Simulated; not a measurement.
# BHOZn: a few dozen steps of dynamics

Aim: follow BHOZn for 50 steps with a Langevin thermostat (300 K) and see how far bonds stretch and how energy moves between motion and potential.

Computed with an electronic-structure code, Gaussian basis. Level: PBE/def2-SVP.

## (1) The geometry

The structure was relaxed beforehand with PBE0-D4 in a triple-zeta def2 set.

4 atoms, charge 0, spin multiplicity 1.

Atoms are counted from 1 here; the program's logs count them from 0.

Bond lengths: B1–O2 1.199 Å, B1–H4 1.173 Å. Angles: O2–B1–H4 178.5°.

## (2) Dynamics

Input file in.yaml:

```yaml
crystal:
  periodic: [false, false, false]
  atoms:
    - {symbol: B, position_ang: [0.446561, 0.324591, 0.685690]}
    - {symbol: O, position_ang: [0.126067, 1.435788, 0.368788]}
    - {symbol: Zn, position_ang: [-1.291867, -1.069698, -2.093877]}
    - {symbol: H, position_ang: [0.774740, -0.750881, 1.019098]}
basis:
  gaussian: {orbitals: def2-SVP}
hamiltonian: {xc: {name: PBE}}
md: {timestep: 2 fs, n_steps: 50, ensemble: nvt_langevin, temperature: 300, initial_velocities: maxwell_boltzmann, friction: 0.01, seed: 640}
```

Launch:

```bash
> dft run in.yaml --threads 2 --pin off --events-out ev --progress --plain --max-ram 4352MiB
```

Standard output, cut to the lines that bear on the results:

```text
Functional definition: PBE
  name "PBE"
  cite "Perdew, Burke & Ernzerhof, Phys. Rev. Lett. 77, 3865 (1996) doi:10.1103/PhysRevLett.77.3865"
  parent pbe
[...]
713 factors; their error is unknown
[...]
mean field -51140.16721628 eV, -1879.3664811480 hartree, gradient 8.1e-6 eV, S^2 0.000000; 0 other end points of the search recorded, 0 dependent functions left out
[...]
reference -51140.16725520 eV, -1879.3664825781 hartree; 22, 22 occupied and 42, 42 virtual orbitals, 713 factors
md step     0: t =     0.00 fs  T =   225.0 K  F+E_penalty+E_count = -51140.16721628 eV  E_kin = 0.116334 eV  (27 SCF iters)
[...]
md step    12: t =    24.00 fs  T =   294.9 K  F+E_penalty+E_count = -51140.17076552 eV  E_kin = 0.152450 eV  (23 SCF iters)
[...]
md step    24: t =    48.00 fs  T =   104.4 K  F+E_penalty+E_count = -51140.12101115 eV  E_kin = 0.053956 eV  (23 SCF iters)
[...]
md step    36: t =    72.00 fs  T =   135.7 K  F+E_penalty+E_count = -51140.15518031 eV  E_kin = 0.070167 eV  (24 SCF iters)
[...]
md step    48: t =    96.00 fs  T =   168.3 K  F+E_penalty+E_count = -51140.13732178 eV  E_kin = 0.087039 eV  (24 SCF iters)
[...]
md step    49: t =    98.00 fs  T =   234.4 K  F+E_penalty+E_count = -51140.14780901 eV  E_kin = 0.121216 eV  (24 SCF iters)
[...]
md step    50: t =   100.00 fs  T =   208.4 K  F+E_penalty+E_count = -51140.12131185 eV  E_kin = 0.107746 eV  (26 SCF iters)
Total energy: -51140.12135187 eV, -1879.3647956620 hartree
Atom 0 at     0.684417     0.202731     0.997810 Å, force    -1.382556     1.869489    -1.141853 eV/Å
Atom 1 at     0.128626     1.143153     0.417198 Å, force     1.035727    -1.481583     0.905922 eV/Å
Atom 2 at    -1.317629    -0.889133    -2.064577 Å, force     0.009700    -0.001113     0.012840 eV/Å
Atom 3 at     1.122983    -0.709038     1.590147 Å, force     0.337128    -0.386793     0.223092 eV/Å
Dipole moment:     0.224702    -0.323027     0.246997 e Å
```

Run time: 32 s. Hardware: 2 threads of Arm Neoverse V1, shared host.

## (3) The trajectory

One row in 4; energies are counted from the first frame:

```csv
time (fs),T (K),potential (meV),B1–H4 (Å)
0.0,225,0.0,1.173
8.0,202,28.6,1.191
16.0,236,30.4,1.202
24.0,295,-3.6,1.188
32.0,127,36.9,1.178
40.0,187,26.3,1.184
48.0,104,46.2,1.243
56.0,62,51.4,1.174
64.0,126,24.9,1.182
72.0,136,12.0,1.198
80.0,50,36.4,1.193
88.0,149,31.9,1.184
96.0,168,29.9,1.201
```

Positions (Å) and forces (eV/Å) at 100.0 fs:

```xyz
4

B     0.684    0.203    0.998   -1.383    1.869   -1.142
O     0.129    1.143    0.417    1.036   -1.482    0.906
Zn   -1.318   -0.889   -2.065    0.010   -0.001    0.013
H     1.123   -0.709    1.590    0.337   -0.387    0.223
```

## (4) What came out

| quantity | value |
| --- | --- |
| length | 50 steps of 2.0 fs |
| temperature, first and last frame | 225, 208 K |
| temperature, second half | mean 122 K, from 50 to 234 K |
| swing of the potential | 55 meV |
| range of B1–H4 | 1.159 to 1.243 Å |

What this shows: The temperature starts at 225 K and ranges from 50 to 302 K; in so small a system it swings widely. The first value differs from the one set because the log counts other degrees of freedom than the draw of velocities did. B1–H4 swings most, by 0.08 Å; no bond breaks. A run of 100 fs gives no averages.
